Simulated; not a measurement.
# Zr: element swaps in one structure, part 2 of 3

The structure type of Zr is kept and its elements are changed: Zr → Ir; Zr → Mn. Wanted are volume, gap and formation energy of each.

DFT PBE, scalar-relativistic, plane waves, PAW.

## Step 5: Relaxing cell and atoms (Ir)

input.yaml reads:

```yaml
crystal:
  lattice:
    - [2.7455596447, 0.0, 0.0]
    - [-1.3727798224, 2.3777243999, 0.0]
    - [0.0, 0.0, 4.4526058987]
  atoms:
    - { symbol: Ir, position: [0.3333333333, 0.6666666667, 0.25] }
    - { symbol: Ir, position: [0.6666666667, 0.3333333333, 0.75] }
basis:
  ecutwfc: 420
kpoints:
  mp_grid: { grid: [18, 18, 10] }
hamiltonian:
  xc: pbe
scf:
  occupations: { method: gaussian, width: 0.1 }
output:
  forces: true
  stress: true
  eigenvalues: true
relax:
  adjacent_minimum: "off"
  f_tol: 0.01
  max_steps: 60
  cell: { stress_tol: 0.1 }
```

Started as:

```console
$ dft run input.yaml --threads 1 --pin off --max-ram 1331MiB --backend cpu --events-out ev --progress --plain --runs-dir out
```

What it wrote:

```text
Warning: RAYON_NUM_THREADS=1 ignored (pool sized by the plan → 1); use --threads N
Engine: dft, aarch64-unknown-linux-gnu
Pseudopotentials: kind: paw
Pseudopotential: Ir, paw, valence charge 17, recommended cutoff 420 eV (normal), Ir.paw
Functional definition: PBE
  parameter kappa = 0.804
  parameter beta = 0.06672455060314922
  exchange = pbe_x(kappa = kappa, mu = beta*pi^2/3)
  correlation = pbe_c(beta = beta)
Crystal: 2 atoms, lattice volume = 29.067 Å³
Basis set: ecut = 420 eV, 573 PW (Γ), exchange–correlation on 40×40×60 points (8 copies of the dense FFT grid, shifted against one another)
Bands: 21, of which v1, the nominal top of the filled ones, is band 17 counted from 1 (16 counted from 0)
Symmetry: 24 space group operations
Space group: P63/mmc (ITA 194), of the structure as read, at distance tolerance 3.1e-5 Å
k-points: 222 of 3240
Non-local potential: Ir, projectors of the file, l = 0: 3, l = 1: 2, l = 2: 2, l = 3: 1
PAW form: soft (Blöchl's): semilocal exchange-correlation on the pseudo side does not see the compensation charge
PAW one-centre angular grid: Ir, 590 points (default); XC on 64 Gauss nodes
Initial density: superposition of atomic densities (neutral atoms: chi_scale 0, normalization atom), corrected by the library's trained network
Initial wavefunctions: pseudopotential atomic-orbital guess
Functional: x = pbe(κ = 0.804, μ = 0.2195149727645171), c = pbe(β = 0.06672455060314922)
SCF iter   1: F=—  HF=-23870.470636 eV  |F-HF|=—  |Δ(HF+E_count)|=         —  Δρ=8.10e-3  dr2=6.31e-3  ethr=1.77e-3  ⟨swp⟩=4.5  Hψ=17950  notcnv=0
preconditioner: auto → none  [metal: Δε(μ)=0.008 eV  Ē_g=7.812 eV  σ=0.100 eV  W_gap=0.05  n_scr=8 (ndim 8)  ℏωp=29.2 eV  f_vac=0.000  D(μ)=2.10/eV (n_scr^D=22)  sad-step TF]
SCF iter   2: F=—  HF=-23870.474550 eV  |F-HF|=—  |Δ(HF+E_count)|=   3.91e-3  Δρ=4.79e-3  dr2=2.28e-3  ethr=1.86e-5  ⟨swp⟩=2.0  Hψ=7645  notcnv=0
SCF iter   3: F=—  HF=-23870.476210 eV  |F-HF|=—  |Δ(HF+E_count)|=   1.66e-3  Δρ=2.61e-4  dr2=6.98e-6  ethr=6.71e-6  ⟨swp⟩=2.0  Hψ=6636  notcnv=0
SCF iter   4: F=—  HF=-23870.476238 eV  |F-HF|=—  |Δ(HF+E_count)|=   2.78e-5  Δρ=4.74e-5  dr2=4.40e-7  ethr=2.05e-8  ⟨swp⟩=2.0  Hψ=6819  notcnv=0
iter 5 did not close the SCF: its close was put off for the readings that it lacked (scf_convergence_deferred on its scf_iter line)
SCF iter   5: F=-23870.476238 eV  HF=-23870.476238 eV  |F-HF|=8.07e-9  |Δ(HF+E_count)|=   9.42e-8  Δρ=1.03e-5  dr2=1.58e-8  ethr=1.29e-9  ⟨swp⟩=2.0  Hψ=7586  notcnv=0
SCF iter   6: F=-23870.476238 eV  HF=-23870.476238 eV  |F-HF|=4.37e-11  |Δ(HF+E_count)|=   3.79e-9  Δρ=1.53e-6  dr2=1.71e-10  ethr=4.64e-11  ⟨swp⟩=2.5  Hψ=14610  notcnv=0
SCF 1 converged in 6 iterations: F = -23870.476238 eV  dr2 = 1.71e-10
relax step   1: F+E_penalty+E_count = -23870.47623758 eV  Δ(F+E_penalty+E_count) = +0.000e0 eV  max|allowed force component| = 9.252e-17 eV/Å  Δτ_max = 0.0000 Å  P = +0.675 GPa  Ω = 29.067 Å³  (6 SCF iters, dr2 threshold 1.00e-7 eV, accepted)
Crystal: 2 atoms, lattice volume = 29.239 Å³
Initial density: handed on by an earlier stage of this run
Initial wavefunctions: those handed on with the density
iter 1 solved again at ethr=3.50e-8 eV; its pass at ethr=3.10e-3 eV (dr2=1.19e-5 eV) is discarded
SCF iter   1: F=—  HF=-23870.475784 eV  |F-HF|=—  |Δ(HF+E_count)|=         —  Δρ=2.97e-4  dr2=1.58e-5  ethr=3.50e-8  ⟨swp⟩=3.1  Hψ=25103  notcnv=0
preconditioner: auto → none  [metal: Δε(μ)=0.013 eV  Ē_g=7.753 eV  σ=0.100 eV  W_gap=0.07  n_scr=8 (ndim 8)  ℏωp=29.1 eV  f_vac=0.000  D(μ)=2.12/eV (n_scr^D=22)]
SCF iter   2: F=—  HF=-23870.475802 eV  |F-HF|=—  |Δ(HF+E_count)|=   1.81e-5  Δρ=1.25e-4  dr2=1.48e-6  ethr=3.50e-8  ⟨swp⟩=2.0  Hψ=6576  notcnv=0
iter 3 did not close the SCF: its close was put off for the readings that it lacked (scf_convergence_deferred on its scf_iter line)
SCF iter   3: F=-23870.475803 eV  HF=-23870.475803 eV  |F-HF|=2.61e-8  |Δ(HF+E_count)|=   3.12e-7  Δρ=3.10e-5  dr2=9.05e-8  ethr=4.35e-9  ⟨swp⟩=1.0  Hψ=4662  notcnv=0
iter 4 did not close the SCF: its close was put off for the readings that it lacked (scf_convergence_deferred on its scf_iter line)
SCF iter   4: F=-23870.475803 eV  HF=-23870.475803 eV  |F-HF|=1.06e-10  |Δ(HF+E_count)|=   3.30e-8  Δρ=1.93e-6  dr2=2.40e-10  ethr=2.66e-10  ⟨swp⟩=2.3  Hψ=6648  notcnv=0
iter 5 did not close the SCF: its close was put off for the readings that it lacked (scf_convergence_deferred on its scf_iter line)
SCF iter   5: F=-23870.475803 eV  HF=-23870.475803 eV  |F-HF|=3.64e-12  |Δ(HF+E_count)|=  1.93e-10  Δρ=2.40e-7  dr2=6.72e-12  ethr=1.00e-12  ⟨swp⟩=2.5  Hψ=8473  notcnv=0
SCF iter   6: F=-23870.475803 eV  HF=-23870.475803 eV  |F-HF|=0.00e0  |Δ(HF+E_count)|=  7.28e-12  Δρ=4.74e-8  dr2=2.20e-13  ethr=1.00e-12  ⟨swp⟩=1.0  Hψ=10212  notcnv=0
SCF 2 converged in 6 iterations: F = -23870.475803 eV  dr2 = 2.20e-13
relax step   2: F+E_penalty+E_count = -23870.47580268 eV  Δ(F+E_penalty+E_count) = +4.349e-4 eV  max|allowed force component| = 2.776e-17 eV/Å  Δτ_max = 0.0000 Å  P = -1.329 GPa  Ω = 29.239 Å³  energy of the carried Pulay correction = -8.569e-5 eV  (6 SCF iters, dr2 threshold 2.00e-7 eV, rejected (line search))
Crystal: 2 atoms, lattice volume = 29.126 Å³
iter 1 solved again at ethr=1.42e-8 eV; its pass at ethr=3.10e-3 eV (dr2=4.82e-6 eV) is discarded
SCF iter   1: F=—  HF=-23870.476321 eV  |F-HF|=—  |Δ(HF+E_count)|=         —  Δρ=1.86e-4  dr2=6.56e-6  ethr=1.42e-8  ⟨swp⟩=3.1  Hψ=25630  notcnv=0
preconditioner: auto → none  [metal: Δε(μ)=0.011 eV  Ē_g=7.791 eV  σ=0.100 eV  W_gap=0.06  n_scr=8 (ndim 8)  ℏωp=29.2 eV  f_vac=0.000  D(μ)=2.11/eV (n_scr^D=22)]
SCF iter   2: F=—  HF=-23870.476343 eV  |F-HF|=—  |Δ(HF+E_count)|=   2.17e-5  Δρ=7.74e-5  dr2=5.85e-7  ethr=1.42e-8  ⟨swp⟩=2.0  Hψ=6571  notcnv=0
SCF iter   3: F=—  HF=-23870.476343 eV  |F-HF|=—  |Δ(HF+E_count)|=   6.66e-7  Δρ=1.99e-5  dr2=3.79e-8  ethr=1.72e-9  ⟨swp⟩=1.0  Hψ=4662  notcnv=0
SCF iter   4: F=—  HF=-23870.476343 eV  |F-HF|=—  |Δ(HF+E_count)|=   1.51e-8  Δρ=1.18e-6  dr2=9.66e-11  ethr=1.11e-10  ⟨swp⟩=2.3  Hψ=6645  notcnv=0
iter 5 did not close the SCF: its close was put off for the readings that it lacked (scf_convergence_deferred on its scf_iter line)
SCF iter   5: F=-23870.476343 eV  HF=-23870.476343 eV  |F-HF|=7.28e-12  |Δ(HF+E_count)|=  9.46e-11  Δρ=1.37e-7  dr2=2.02e-12  ethr=1.00e-12  ⟨swp⟩=1.4  Hψ=5452  notcnv=0
SCF iter   6: F=-23870.476343 eV  HF=-23870.476343 eV  |F-HF|=2.91e-11  |Δ(HF+E_count)|=  7.28e-12  Δρ=2.99e-8  dr2=7.15e-14  ethr=1.00e-12  ⟨swp⟩=2.2  Hψ=13840  notcnv=0
SCF 3 converged in 6 iterations: F = -23870.476343 eV  dr2 = 7.15e-14
relax step   3: F+E_penalty+E_count = -23870.47634255 eV  Δ(F+E_penalty+E_count) = -1.050e-4 eV  max|allowed force component| = 3.469e-17 eV/Å  Δτ_max = 0.0000 Å  P = -0.012 GPa  Ω = 29.126 Å³  energy of the carried Pulay correction = -2.902e-5 eV  (6 SCF iters, accepted)
Initial wavefunctions: pseudopotential atomic-orbital guess (no wavefunctions were taken with the density)
iter 1 solved again at ethr=4.83e-9 eV; its pass at ethr=3.10e-3 eV (dr2=1.64e-6 eV) is discarded
SCF iter   1: F=—  HF=-23870.476353 eV  |F-HF|=—  |Δ(HF+E_count)|=         —  Δρ=7.28e-6  dr2=2.73e-9  ethr=4.83e-9  ⟨swp⟩=4.1  Hψ=34061  notcnv=0
preconditioner: auto → none  [metal: Δε(μ)=0.011 eV  Ē_g=7.790 eV  σ=0.100 eV  W_gap=0.06  n_scr=8 (ndim 8)  ℏωp=29.2 eV  f_vac=0.000  D(μ)=2.11/eV (n_scr^D=22)]
SCF iter   2: F=—  HF=-23870.476374 eV  |F-HF|=—  |Δ(HF+E_count)|=   2.13e-5  Δρ=3.51e-6  dr2=5.66e-10  ethr=8.04e-12  ⟨swp⟩=2.1  Hψ=8132  notcnv=0
iter 3 did not close the SCF: its close was put off for the readings that it lacked (scf_convergence_deferred on its scf_iter line)
SCF iter   3: F=-23870.476374 eV  HF=-23870.476374 eV  |F-HF|=1.46e-11  |Δ(HF+E_count)|=  2.55e-11  Δρ=6.27e-7  dr2=3.72e-11  ethr=1.67e-12  ⟨swp⟩=2.6  Hψ=8039  notcnv=0
iter 4 did not close the SCF: its close was put off for the readings that it lacked (scf_convergence_deferred on its scf_iter line)
SCF iter   4: F=-23870.476374 eV  HF=-23870.476374 eV  |F-HF|=1.09e-11  |Δ(HF+E_count)|=  1.82e-11  Δρ=1.26e-7  dr2=1.99e-12  ethr=1.00e-12  ⟨swp⟩=1.0  Hψ=4662  notcnv=0
iter 5 did not close the SCF: its close was put off for the readings that it lacked (scf_convergence_deferred on its scf_iter line)
SCF iter   5: F=-23870.476374 eV  HF=-23870.476374 eV  |F-HF|=7.28e-12  |Δ(HF+E_count)|=  7.28e-12  Δρ=2.76e-8  dr2=7.38e-14  ethr=1.00e-12  ⟨swp⟩=1.0  Hψ=4662  notcnv=0
iter 6 did not close the SCF: its close was put off for the readings that it lacked (scf_convergence_deferred on its scf_iter line)
SCF iter   6: F=-23870.476374 eV  HF=-23870.476374 eV  |F-HF|=0.00e0  |Δ(HF+E_count)|=  1.09e-11  Δρ=8.94e-9  dr2=1.10e-14  ethr=1.00e-12  ⟨swp⟩=1.0  Hψ=4662  notcnv=0
SCF iter   7: F=-23870.476374 eV  HF=-23870.476374 eV  |F-HF|=1.09e-11  |Δ(HF+E_count)|=    0.00e0  Δρ=4.15e-9  dr2=2.23e-15  ethr=1.00e-12  ⟨swp⟩=1.0  Hψ=10212  notcnv=0
SCF 4 converged in 7 iterations: F = -23870.476374 eV  dr2 = 2.23e-15
relax step   4: F+E_penalty+E_count = -23870.47637445 eV  Δ(F+E_penalty+E_count) = -3.191e-5 eV  max|allowed force component| = 6.245e-17 eV/Å  Δτ_max = 0.0000 Å  P = -0.014 GPa  Ω = 29.126 Å³  stress off target by 3.72e-2 GPa  SCF on the basis re-selected at this cell (its energy is not comparable with the rows above)  (7 SCF iters)
basis re-selected at this cell: Δ(F+E_penalty+E_count) = -3.191e-5 eV, ΔP = -0.002 GPa vs the last step (what re-selecting the basis moved, of the pressure what is left beyond the Pulay correction that the steps carried, after the strain that the cell walked since its last selection, with what the two solves' SCF thresholds leave and, on support functions, any second-order correction that the steps lacked; it is no measure of the basis error at this ecutwfc). This SCF's stress stands 3.72e-2 GPa from its target on what of the cell is left free (relax.cell.stress_tol is 1.00e-1 GPa) and its largest allowed force component is 6.25e-17 eV/Å (relax.f_tol is 1.00e-2 eV/Å): within both
SCF converged after 7 iterations
Free energy (F): -23870.476374 eV
Harris-Foulkes:  -23870.476374 eV  (|F-HF|=1.09e-11)
Internal energy: -23870.465844 eV  (E = F + TS)
E sigma→0 (E₀):  -23870.471109 eV
Entropy (-TS):   -0.010530 eV (-5.265 meV/atom)
Fermi energy:    25.028158 eV
--- Per-component energies (eV) ---
  E_band       = -191.244805
  E_kinetic    = 1244.825767
  E_local      = -2194.909695  (includes V_loc(G=0)·N_el)
  E_nonlocal   = 145.087416
  E_hartree    = 838.471873
  E_xc         = -535.531039
  E_vxc        = -599.650341  (∫ρ·V_xc dr)
  E_paw        = -18446.671513  (= ΣΔE_a)
  E_vpaw       = -463.541805  (= ΣTr[D̂ρ^β])
  E_aug_tail   = 0.000111  (compensation charges beyond the density's cutoff)
  E_ewald      = -4921.738762
  E_smearing   = -0.010530  (= −TS)
  E_closure    = 0.000000  (closes the sum)
  Σ components = -23870.476374   (vs F -23870.476374, Δ=0.00e0)
--- Forces (eV/Å), atoms counted from 1 ---
  atom   1  Ir     0.00000000    -0.00000000     0.00000000
  atom   2  Ir    -0.00000000    -0.00000000    -0.00000000
  max |Σ_I F_I| component: 4.16e-17 eV/Å
--- Stress (GPa, compression-positive) ---
       -0.002635       0.000000      -0.000000
        0.000000      -0.002635      -0.000000
       -0.000000      -0.000000      -0.037208
  P = ⅓ Tr σ = -0.0142 GPa (-0.142 kbar)
--- Band table (eV; the first three rows and the last of 222) ---
  k-point 0: bands = ["-67.8681", "-67.8084", "-25.1152", "-24.4827", "-24.4827", "-24.3892", "-24.3771", "-24.3771", "14.0810", "17.1174", "21.2321", "21.3249", "21.3249", "21.9568", "21.9568", "22.7214", "22.7214", "24.2589", "25.2818", "25.2818", "31.8503"]
  k-point 1: bands = ["-67.8666", "-67.8099", "-25.0981", "-24.4801", "-24.4801", "-24.4077", "-24.3797", "-24.3797", "14.1915", "17.1232", "21.1805", "21.2726", "21.2726", "21.8992", "21.8992", "22.8592", "22.8592", "23.8343", "25.2796", "25.2796", "32.4387"]
  k-point 2: bands = ["-67.8624", "-67.8141", "-25.0483", "-24.4726", "-24.4726", "-24.4611", "-24.3872", "-24.3872", "14.5142", "17.1201", "21.0412", "21.1753", "21.1753", "21.7477", "21.7477", "22.8782", "23.2044", "23.2044", "25.2488", "25.2488", "33.8963"]
  k-point 221: bands = ["-67.7967", "-67.7967", "-24.9560", "-24.9560", "-24.8001", "-24.8001", "-24.5201", "-24.5201", "18.9304", "18.9304", "19.7600", "19.7600", "21.0070", "21.0070", "22.7071", "22.7071", "25.3108", "25.3108", "31.9868", "31.9868", "32.5900"]
--- Relaxed structure (3 steps of the walk, 2 accepted, 1 SCFs on fresh bases) ---
  F+E_penalty+E_count = -23870.47637445 eV   max|allowed force component| = 6.245e-17 eV/Å   (the final SCF, on the basis selected at the relaxed cell)
  cell:  # Å, volume = 29.1256 Å³
    - [2.7480478480192287, 2.8893625045937804e-11, 5.562577405449877e-20]
    - [-1.374023924034637, 2.3798792471853636, -2.7812887027754295e-20]
    - [9.021098855154874e-20, 2.9749608054612355e-33, 4.453445949989304]
  atoms:
    - { symbol: Ir, position: [0.3333333333333333, 0.6666666666666667, 0.25] }
    - { symbol: Ir, position: [0.6666666666666667, 0.3333333333333333, 0.75] }
```

It took 41 s on 1 thread of an Arm CPU, shared host; peak memory 0.39 GiB.

Relaxation path:

```
step  energy from step 1 (eV/cell)  largest force component (eV/Å)  pressure (GPa)  volume (Å³)
   1                        0.0000                          0.0000            0.68        29.07
   2                        0.0004                          0.0000           -1.33        29.24
   3                       -0.0001                          0.0000           -0.01        29.13
   4                       -0.0001                          0.0000           -0.01        29.13
```

Step 1 is the start. Step 4 repeats the geometry before it on a plane-wave basis chosen anew for that cell, so its energy need not be comparable with the rows above. Step 2 was tried and not accepted.

|  | before | after | change |
| --- | --- | --- | --- |
| a (Å) | 2.746 | 2.748 | +0.1 % |
| b (Å) | 2.746 | 2.748 | +0.1 % |
| c (Å) | 4.453 | 4.453 | 0.0 % |
| volume (Å³/atom) | 14.53 | 14.56 | +0.2 % |
| shortest distance (Å) | 2.733 | 2.734 | 0.0 % |
| space group (0.01 Å) | P6_3/mmc | P6_3/mmc | same |

The run keeps the 24 symmetry operations of the start, so it could not have lowered the symmetry.

## Step 6: The substitution Zr → Mn

Mn starts from the relaxed positions of Zr, with all lengths scaled by 0.853, a guess from tabulated radii. Atoms that may carry a moment start with parallel spins.

## Step 7: Probe: one point at the start (Mn)

input.yaml reads:

```yaml
crystal:
  lattice:
    - [2.7574507848, 0.0, 0.0]
    - [-1.3787253924, 2.3880224294, 0.0]
    - [0.0, 0.0, 4.4111153658]
  atoms:
    - { symbol: Mn, position: [0.3333333333, 0.6666666667, 0.25], spin: 4.0 }
    - { symbol: Mn, position: [0.6666666667, 0.3333333333, 0.75], spin: 4.0 }
basis:
  ecutwfc: 420
kpoints:
  mp_grid: { grid: [9, 9, 4] }
hamiltonian:
  xc: pbe
scf:
  occupations: { method: gaussian, width: 0.1 }
  lower_state_search: "off"
output:
  forces: true
  stress: true
  eigenvalues: true
  populations: true
magnetization:
  spin_polarized: true
```

Started as:

```console
$ dft run input.yaml --threads 1 --pin off --max-ram 1331MiB --backend cpu --events-out ev --progress --plain --runs-dir out
```

What it wrote:

```text
Warning: RAYON_NUM_THREADS=1 ignored (pool sized by the plan → 1); use --threads N
[... 2 set-up lines as earlier in the session ...]
Pseudopotential: Mn, paw, valence charge 15, recommended cutoff 420 eV (normal), Mn.paw
[... 5 set-up lines as earlier in the session ...]
Crystal: 2 atoms, lattice volume = 29.047 Å³
Basis set: ecut = 420 eV, 573 PW (Γ), exchange–correlation on 40×40×60 points (8 copies of the dense FFT grid, shifted against one another)
Bands: 23, of which v1, the nominal top of the filled ones, is band 15 counted from 1 (14 counted from 0)
[... 2 set-up lines as earlier in the session ...]
Magnetic group: BNS 194.263 (UNI 1493), of the structure as read, at distance tolerance 3.1e-5 Å
k-points: 36 of 324
Non-local potential: Mn, projectors of the file, l = 0: 3, l = 1: 2, l = 2: 3, l = 3: 1
[... 1 set-up line as earlier in the session ...]
PAW one-centre angular grid: Mn, 590 points (default); XC on 64 Gauss nodes
Initial density: superposition of atomic densities (chi_scale 0.1, normalization cell)
Starting moments: Σ|m| = 8 μB on 2 of 2 sites
[... 2 set-up lines as earlier in the session ...]
iter 1 solved again at ethr=9.42e-5 eV; its pass at ethr=3.10e-3 eV (dr2=2.83e-2 eV) is discarded
SCF iter   1: F=—  HF=-7796.374667 eV  |F-HF|=—  |Δ(HF+E_count)|=         —  Δρ=2.82e-2 (↑2.51e-2 ↓2.82e-2)  dr2=2.83e-2  dr2_m=1.80e-1  M=7.038 μB ∫|m|=7.052 μB  β_m=0.30  ethr=9.42e-5  ⟨swp⟩=1.0  Hψ=7983  notcnv=0
Mixer restart at iter 1: flushing history
preconditioner: auto → none  [metal: Δε(μ)=0.022 eV  Ē_g=7.513 eV  σ=0.100 eV  W_gap=0.12  n_scr=8 (ndim 8)  ℏωp=25.8 eV  f_vac=0.000  D(μ)=2.29/eV (n_scr^D=22)  sad-step TF]
spin-set hold released at iteration 1 (the charge has settled, or the pull on large starting moments outlasts its swing): the magnetisation degrees of freedom join the quasi-Newton model from the next iteration; the mixer history was flushed
SCF iter   2: F=—  HF=-7796.428462 eV  |F-HF|=—  |Δ(HF+E_count)|=   5.38e-2  Δρ=2.21e-2 (↑2.00e-2 ↓2.21e-2)  dr2=2.03e-2  dr2_m=1.11e-1  M=6.961 μB ∫|m|=6.983 μB  β_m=0.60  ethr=9.42e-5  ⟨swp⟩=1.7  Hψ=2209  notcnv=0
SCF iter   3: F=—  HF=-7796.513193 eV  |F-HF|=—  |Δ(HF+E_count)|=   8.47e-2  Δρ=6.28e-3 (↑4.33e-3 ↓6.28e-3)  dr2=3.54e-3  dr2_m=6.00e-3  M=6.652 μB ∫|m|=6.712 μB  β_m=0.60  ethr=6.77e-5  ⟨swp⟩=2.0  Hψ=3310  notcnv=0
SCF iter   4: F=—  HF=-7796.516077 eV  |F-HF|=—  |Δ(HF+E_count)|=   2.88e-3  Δρ=6.80e-3 (↑6.80e-3 ↓2.17e-3)  dr2=4.62e-3  dr2_m=5.18e-3  M=6.541 μB ∫|m|=6.609 μB  β_m=0.80  ethr=1.18e-5  ⟨swp⟩=2.6  Hψ=3160  notcnv=0
SCF iter   5: F=—  HF=-7796.515721 eV  |F-HF|=—  |Δ(HF+E_count)|=   3.56e-4  Δρ=1.49e-3 (↑1.49e-3 ↓1.18e-3)  dr2=5.48e-5  dr2_m=4.44e-4  M=6.533 μB ∫|m|=6.601 μB  β_m=0.90  ethr=1.18e-5  ⟨swp⟩=2.4  Hψ=2703  notcnv=0
SCF iter   6: F=—  HF=-7796.516293 eV  |F-HF|=—  |Δ(HF+E_count)|=   5.73e-4  Δρ=2.09e-3 (↑2.09e-3 ↓4.17e-4)  dr2=7.83e-4  dr2_m=3.23e-4  M=6.514 μB ∫|m|=6.579 μB  β_m=0.90  ethr=1.83e-7  ⟨swp⟩=2.1  Hψ=2761  notcnv=0
SCF iter   7: F=—  HF=-7796.516192 eV  |F-HF|=—  |Δ(HF+E_count)|=   1.02e-4  Δρ=3.20e-4 (↑3.20e-4 ↓1.60e-4)  dr2=5.81e-6  dr2_m=1.51e-5  M=6.521 μB ∫|m|=6.584 μB  β_m=0.95  ethr=1.83e-7  ⟨swp⟩=2.0  Hψ=2757  notcnv=0
SCF iter   8: F=—  HF=-7796.516199 eV  |F-HF|=—  |Δ(HF+E_count)|=   7.40e-6  Δρ=4.28e-5 (↑3.90e-5 ↓4.28e-5)  dr2=1.11e-6  dr2_m=6.98e-8  M=6.519 μB ∫|m|=6.582 μB  β_m=0.97  ethr=1.94e-8  ⟨swp⟩=2.5  Hψ=2602  notcnv=0
SCF iter   9: F=-7796.516199 eV  HF=-7796.516199 eV  |F-HF|=3.66e-10  |Δ(HF+E_count)|=   2.16e-8  Δρ=9.53e-6 (↑9.53e-6 ↓4.93e-6)  dr2=4.93e-9  dr2_m=1.13e-8  M=6.519 μB ∫|m|=6.581 μB  ethr=3.33e-10  ⟨swp⟩=3.4  Hψ=6121  notcnv=0
SCF 1 converged in 9 iterations: F = -7796.516199 eV  dr2 = 4.93e-9
SCF converged after 9 iterations
Magnetization: 6.5186 μB (18.2593 up, 11.7407 down)
Absolute magnetization: 6.5814 μB (∫|ρ↑−ρ↓|, with the PAW one-centre terms)
Spin contamination: 0.0824 ħ² per cell (⟨S²⟩ above its minimum at these occupations)
Per-site moments (μB) at R_I (Å): [(3.185580573066873, 1.1220452150701894), (3.185580573066872, 1.1220452150701894)]
Free energy (F): -7796.516199 eV
Harris-Foulkes:  -7796.516199 eV  (|F-HF|=3.66e-10)
Internal energy: -7796.495385 eV  (E = F + TS)
E sigma→0 (E₀):  -7796.505792 eV
Entropy (-TS):   -0.020814 eV (-10.407 meV/atom)
Fermi energy:    14.429442 eV
--- Per-component energies (eV) ---
  E_band       = -475.093948
  E_kinetic    = 603.462818
  E_local      = -3775.921182  (includes V_loc(G=0)·N_el)
  E_nonlocal   = 491.925715
  E_hartree    = 1548.671061
  E_xc         = -224.641535
  E_vxc        = -287.334633  (∫ρ·V_xc dr)
  E_paw        = -2604.928593  (= ΣΔE_a)
  E_vpaw       = -604.570376  (= ΣTr[D̂ρ^β])
  E_aug_tail   = -0.000019  (compensation charges beyond the density's cutoff)
  E_ewald      = -3835.063650
  E_smearing   = -0.020814  (= −TS)
  E_closure    = 0.000000  (closes the sum)
  Σ components = -7796.516199   (vs F -7796.516199, Δ=0.00e0)
--- Forces (eV/Å), atoms counted from 1 ---
  atom   1  Mn    -0.00000000    -0.00000000    -0.00000000
  atom   2  Mn    -0.00000000     0.00000000     0.00000000
  max |Σ_I F_I| component: 5.55e-17 eV/Å
--- Stress (GPa, compression-positive) ---
       -6.128404      -0.000000      -0.000000
       -0.000000      -6.128404      -0.000000
       -0.000000      -0.000000      -4.216748
  P = ⅓ Tr σ = -5.4912 GPa (-54.912 kbar)
--- Band table (eV; the first three rows and the last of 72) ---
  k-point 0 ↑: bands = ["-65.8544", "-65.8073", "-34.7619", "-34.4759", "-34.4633", "-34.4633", "-34.4200", "-34.4200", "6.7896", "10.2702", "12.6437", "12.6437", "12.6618", "12.9397", "12.9397", "13.1239", "13.1239", "14.1622", "14.1622", "14.3110", "19.9195", "32.2669", "34.1205"]
  k-point 1 ↑: bands = ["-65.8475", "-65.8142", "-34.7206", "-34.5184", "-34.4570", "-34.4570", "-34.4264", "-34.4264", "7.3164", "10.0150", "12.5163", "12.5246", "12.5246", "12.7856", "12.7856", "12.9945", "13.4461", "13.4461", "14.1312", "14.1312", "22.4306", "31.7852", "32.6917"]
  k-point 2 ↑: bands = ["-65.8309", "-65.8309", "-34.6200", "-34.6200", "-34.4417", "-34.4417", "-34.4417", "-34.4417", "8.7154", "8.7154", "12.3095", "12.3095", "12.5565", "12.5565", "12.5565", "12.5565", "13.8962", "13.8962", "13.8962", "13.8962", "27.0762", "27.0762", "32.7780"]
  k-point 35 ↓: bands = ["-62.3164", "-62.3164", "-31.2612", "-31.2612", "-31.1905", "-31.1905", "-31.0642", "-31.0642", "13.5727", "13.5727", "13.8385", "13.8385", "14.2681", "14.2681", "16.2796", "16.2796", "17.4186", "17.4186", "20.9256", "20.9256", "22.4387", "22.4387", "23.8992"]
--- Löwdin populations: 2 sites ---
  site symbol       q [e]    m [muB]
     0     Mn     14.7828     3.2985
     1     Mn     14.7828     3.2985
  spilling = 0.014481 (of n_electrons = 30.000000)
```

Run time: 5.4 s. Hardware: 1 thread of an Arm CPU, shared host; peak memory 0.29 GiB.

Per atom:

| atom | moment in the atom's sphere (μB) | Löwdin electrons |
| --- | --- | --- |
| Mn1 | 3.19 | 14.78 |
| Mn2 | 3.19 | 14.78 |

The Löwdin counts miss 0.43 of the 30 electrons, which the atomic orbitals do not span, so they are no charges.

Read-out: pressure -5.5 GPa, largest force 0.00 eV/Å, gap on this mesh none (metal). The gap decides the next run's mesh: 18×18×10 points.

(Continued in part 3 of 3.)
